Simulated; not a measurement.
# SiAsH₃ (singlet): correlated methods under varied settings at a displaced geometry (v2)

Aim: run SiAsH₃ (singlet) at one geometry under a spread of methods and options, and see what each costs and gives.

Method: the settings change from run to run; program: unnamed code, Gaussian basis.

12 further runs of the same task are left out: 6 that didn't finish, 6 set aside as unsound or not needed. Runs told in other sessions of the task aren't counted.

## (1) The system

The geometry is a PBE0/def2-TZVP stationary point (not a proven minimum) with its atoms shifted at random (size 0.100 Å). No spin-orbit coupling is included. The filled d shell of As may be among the frozen orbitals whatever the setting's name suggests.

5 atoms, charge 0, spin multiplicity 1.

Atoms are counted from 1 here; the program's logs count them from 0.

Bond lengths: Si1–As2 2.329 Å, Si1–H3 1.548 Å, As2–H4 1.473 Å, As2–H5 1.426 Å. Angles: As2–Si1–H3 89.8°, Si1–As2–H4 105.0°, Si1–As2–H5 108.1°, H4–As2–H5 102.2°.

## (2) CCSD on UHF/6-31G

in.yaml reads:

```yaml
crystal:
  periodic: [false, false, false]
  atoms:
    - {symbol: Si, position_ang: [0.075894, 0.092064, 1.693687]}
    - {symbol: As, position_ang: [-0.006807, -0.013997, -0.631289]}
    - {symbol: H, position_ang: [0.056932, -1.454645, 1.759755]}
    - {symbol: H, position_ang: [-0.884924, -1.158597, -0.929967]}
    - {symbol: H, position_ang: [-0.780781, 1.088339, -1.098529]}
basis:
  gaussian: {orbitals: 6-31G}
magnetization: {spin_polarized: true, initial_magnetization: 0}
correlation: {method: ccsd, electrons: outside_noble_gas, diis_vectors: 4}
scf: {lower_state_search: off}
```

Run with:

```sh
$ dft run in.yaml --threads 1 --pin off --events-out ev --progress --plain --max-ram 2393MiB
```

Log (excerpt; [...] marks lines left out):

```text
Functional definition: HF
  name "HF"
  cite "Fock, Z. Phys. 61, 126 (1930) doi:10.1007/BF01340294"
  parent pbe
[...]
487 factors; integrals over basis functions are off by at most 3.9e-4 eV
[...]
mean field -68692.57023225 eV, -2524.4053945388 hartree, gradient 1.2e-6 eV, S^2 0.000000; 0 other end points of the search recorded, 0 dependent functions left out
19 core orbitals not correlated: weight in the atoms' cores, before any rotation towards them, 0.999 or more for the frozen orbitals, at most 0.001 for the correlated occupied ones
reference -68692.57023225 eV, -2524.4053945388 hartree; 6, 6 occupied and 23, 23 virtual orbitals, 487 factors
second order -2.71292977 eV of doubles, -0.00000000 eV of singles
cycle   1  -3.25909870 eV  change   -5.5e-1 eV  update   8.2e-2
[...]
cycle  11  -3.57092993 eV  change    9.4e-6 eV  update   1.4e-5
Total energy: -68696.14116218 eV, -2524.5366237931 hartree
Checks for a lower state left out: stability, starts, cluster_reference, orbital_swaps, neighbouring_geometries, increment
```

Run time: 0.69 s. Hardware: 1 thread of Arm Neoverse V2, shared host.

From the report: ⟨S²⟩ of the determinant 0.000 (pure singlet: 0.00); correlation -3.5709 eV; T1 0.024; largest double amplitude 0.09.

## (3) CASCI(6,6)/6-31G

Changes to in.yaml since step 2:

```diff
@@ -9,5 +9,3 @@
 basis:
-  gaussian: {orbitals: 6-31G}
-magnetization: {spin_polarized: true, initial_magnetization: 0}
-correlation: {method: ccsd, electrons: outside_noble_gas, diis_vectors: 4}
-scf: {lower_state_search: off}
+  gaussian: {orbitals: 6-31G, fitting: {mean_field: def2-universal-jkfit}}
+correlation: {active_space: {window: {electrons: 6, orbitals: 6}, fixed_orbitals: true}}
```

Same command.

Log:

```text
Functional definition: HF
  name "HF"
  cite "Fock, Z. Phys. 61, 126 (1930) doi:10.1007/BF01340294"
  parent pbe
  exchange = exact_x
  correlation = 0
448 factors; integrals over basis functions are off by at most 9.4e-2 eV
mean field evaluation 1: about -68692.0672 eV, gradient 9.1e0 eV
mean field evaluation 2: about -68692.5131 eV, gradient 2.3e0 eV
mean field evaluation 4: about -68692.5660 eV, gradient 3.2e-1 eV
mean field -68692.56723887 eV, -2524.4052845341 hartree, gradient 7.3e-7 eV, S^2 0.000000; 0 other end points of the search recorded, 0 dependent functions left out
reference -68692.56723887 eV, -2524.4052845341 hartree; 25, 25 occupied and 23, 23 virtual orbitals, 448 factors
state -68692.95768666 eV, -2524.4196332258 hartree
Total energy: -68692.95768666 eV, -2524.4196332258 hartree
```

Run time: 0.21 s. Hardware: 1 thread of Arm Neoverse V2, shared host.

From the report: 400 determinants; active occupations 1.99, 1.98, 1.96, 0.04, 0.02, 0.01.

## (4) BCCD(T)/cc-pVDZ

Changes to in.yaml since step 3:

```diff
@@ -9,3 +9,7 @@
 basis:
-  gaussian: {orbitals: 6-31G, fitting: {mean_field: def2-universal-jkfit}}
-correlation: {active_space: {window: {electrons: 6, orbitals: 6}, fixed_orbitals: true}}
+  gaussian: {orbitals: cc-pVDZ, fitting: {mean_field: def2-universal-jkfit}}
+magnetization: {spin_polarized: false}
+hamiltonian: {xc: {name: PBE0}}
+correlation: {method: bccd_t, electrons: valence}
+accuracy: high
+output: {forces: true}
```

The command is unchanged.

Log (excerpt; [...] marks lines left out):

```text
Functional definition: PBE0
  name "PBE0"
  cite "Adamo & Barone, J. Chem. Phys. 110, 6158 (1999) doi:10.1063/1.478522"
  cite "Perdew, Burke & Ernzerhof, Phys. Rev. Lett. 77, 3865 (1996) doi:10.1103/PhysRevLett.77.3865"
  parent pbe
[...]
448 factors; integrals over basis functions are off by at most 3.9e-1 eV
[...]
mean field -68754.42348619 eV, -2526.6784596955 hartree, gradient 9.3e-8 eV, S^2 0.000000; 0 other end points of the search recorded, 0 dependent functions left out
14 core orbitals not correlated: weight in the atoms' cores, before any rotation towards them, 1.000 or more for the frozen orbitals, at most 0.000 for the correlated occupied ones
reference -68702.49668035 eV, -2524.7701847782 hartree; 11, 11 occupied and 35, 35 virtual orbitals, 448 factors
second order -6.25021564 eV of doubles, -0.28838381 eV of singles
cycle   1  -7.00910955 eV  change   -4.8e-1 eV  update   8.3e-2
[...]
cycle  23  -7.33235586 eV  change  -4.5e-10 eV  update   1.7e-9
perturbative correction -0.24572405 eV, -0.0090301922 hartree
[...]
Total energy: -68710.07476026 eV, -2525.0486740781 hartree
Atom 0 at     0.075894     0.092064     1.693687 Å, force    -0.061213    -0.094772     0.317800 eV/Å
Atom 1 at    -0.006807    -0.013997    -0.631289 Å, force     1.704186    -1.121302     0.589704 eV/Å
Atom 2 at     0.056932    -1.454645     1.759755 Å, force     0.066029     0.219642    -0.045526 eV/Å
Atom 3 at    -0.884924    -1.158597    -0.929967 Å, force    -0.565792    -0.488146    -0.270534 eV/Å
Atom 4 at    -0.780781     1.088339    -1.098529 Å, force    -1.143210     1.484578    -0.591444 eV/Å
Dipole moment:    -0.161002    -0.006151    -0.090940 e Å
```

Run time: 14 s. Hardware: 1 thread of Arm Neoverse V2, shared host.

From the report: correlation -7.5781 eV; largest double amplitude 0.08.

## (5) CCSDT on RHF/6-31G*

Changes to in.yaml since step 4:

```diff
@@ -9,7 +9,5 @@
 basis:
-  gaussian: {orbitals: cc-pVDZ, fitting: {mean_field: def2-universal-jkfit}}
+  gaussian: {orbitals: "6-31G*"}
 magnetization: {spin_polarized: false}
-hamiltonian: {xc: {name: PBE0}}
-correlation: {method: bccd_t, electrons: valence}
+correlation: {method: ccsdt, electrons: outside_noble_gas}
 accuracy: high
-output: {forces: true}
```

Launched as before.

Log (excerpt; [...] marks lines left out):

```text
Functional definition: HF
  name "HF"
  cite "Fock, Z. Phys. 61, 126 (1930) doi:10.1007/BF01340294"
  parent pbe
[...]
1129 factors; integrals over basis functions are off by at most 4.0e-9 eV
[...]
mean field -68695.17529044 eV, -2524.5011286615 hartree, gradient 5.8e-8 eV, S^2 0.000000; 0 other end points of the search recorded, 0 dependent functions left out; unrestricted orbitals would lower it
19 core orbitals not correlated: weight in the atoms' cores, before any rotation towards them, 1.000 or more for the frozen orbitals, at most 0.000 for the correlated occupied ones
reference -68695.17529044 eV, -2524.5011286615 hartree; 6, 6 occupied and 35, 35 virtual orbitals, 1129 factors
second order -4.57055032 eV of doubles, -0.00000000 eV of singles
cycle   1  -5.26888012 eV  change   -7.0e-1 eV  update   9.4e-2
[...]
cycle  27  -5.83498510 eV  change  -4.6e-10 eV  update   1.2e-9
Total energy: -68701.01027554 eV, -2524.7155604088 hartree
```

Wall time 17 s (1 thread of Arm Neoverse V2, shared host); peak memory 0.26 GiB.

From the report: correlation -5.8350 eV; T1 0.024; largest double amplitude 0.09.

## (6) CCSDT on RHF/cc-pVDZ

Changes to in.yaml since step 5:

```diff
@@ -9,3 +9,3 @@
 basis:
-  gaussian: {orbitals: "6-31G*"}
+  gaussian: {orbitals: cc-pVDZ}
 magnetization: {spin_polarized: false}
@@ -13 +13,3 @@
 accuracy: high
+scf: {lower_state_search: full}
+output: {forces: true}
```

The command is unchanged.

Log (excerpt; [...] marks lines left out):

```text
Functional definition: HF
  name "HF"
  cite "Fock, Z. Phys. 61, 126 (1930) doi:10.1007/BF01340294"
  parent pbe
[...]
1308 factors; integrals over basis functions are off by at most 4.5e-9 eV
[...]
mean field -68702.92616906 eV, -2524.7859681970 hartree, gradient 2.2e-8 eV, S^2 0.000000; 0 other end points of the search recorded, 0 dependent functions left out; unrestricted orbitals would lower it
19 core orbitals not correlated: weight in the atoms' cores, before any rotation towards them, 1.000 or more for the frozen orbitals, at most 0.000 for the correlated occupied ones
reference -68702.92616906 eV, -2524.7859681970 hartree; 6, 6 occupied and 35, 35 virtual orbitals, 1308 factors
second order -5.33634425 eV of doubles, -0.00000000 eV of singles
cycle   1  -6.12367355 eV  change   -7.9e-1 eV  update   9.4e-2
[...]
cycle  28  -6.71299098 eV  change  -8.3e-10 eV  update  6.9e-10
[...]
Total energy: -68709.63916003 eV, -2525.0326660651 hartree
Atom 0 at     0.075894     0.092064     1.693687 Å, force    -0.056013    -0.087296     0.397948 eV/Å
Atom 1 at    -0.006807    -0.013997    -0.631289 Å, force     1.800723    -1.138208     0.568293 eV/Å
Atom 2 at     0.056932    -1.454645     1.759755 Å, force     0.066573     0.217775    -0.047335 eV/Å
Atom 3 at    -0.884924    -1.158597    -0.929967 Å, force    -0.615474    -0.554385    -0.291950 eV/Å
Atom 4 at    -0.780781     1.088339    -1.098529 Å, force    -1.195809     1.562115    -0.626957 eV/Å
Dipole moment:    -0.158294    -0.006405    -0.099139 e Å
```

Run time: 67 s. Hardware: 1 thread of Arm Neoverse V2, shared host; peak memory 0.44 GiB.

From the report: correlation -6.7130 eV; T1 0.023; largest double amplitude 0.09.

## (7) The runs in one table

| level | correlated | functions | energy (eV) | time |
| --- | --- | --- | --- | --- |
| CCSD on UHF/6-31G | outside noble gas | 48 | -68696.1412 | 0.69 s |
| CASCI(6,6)/6-31G |  | 48 | -68692.9577 | 0.21 s |
| BCCD(T)/cc-pVDZ (on PBE0 orbitals) | valence | 60 | -68710.0748 | 14 s |
| CCSDT on RHF/6-31G* | outside noble gas | 60 | -68701.0103 | 17 s |
| CCSDT on RHF/cc-pVDZ | outside noble gas | 60 | -68709.6392 | 67 s |

## (8) What came out

```
quantity                       value
    runs                           5
quickest    CASCI(6,6)/6-31G, 0.21 s
 slowest  CCSDT on RHF/cc-pVDZ, 67 s
```

Total energies in different bases, with other cores or another treatment of relativity can't be set against each other. «valence» and «outside noble gas» are the program's key words; the logs give how many orbitals each freezes, and for Ga to Kr the 3d shell needn't follow the word's plain sense. CCSDT on RHF/cc-pVDZ took 317 times as long as CASCI(6,6)/6-31G; the jobs differ in more than the method.
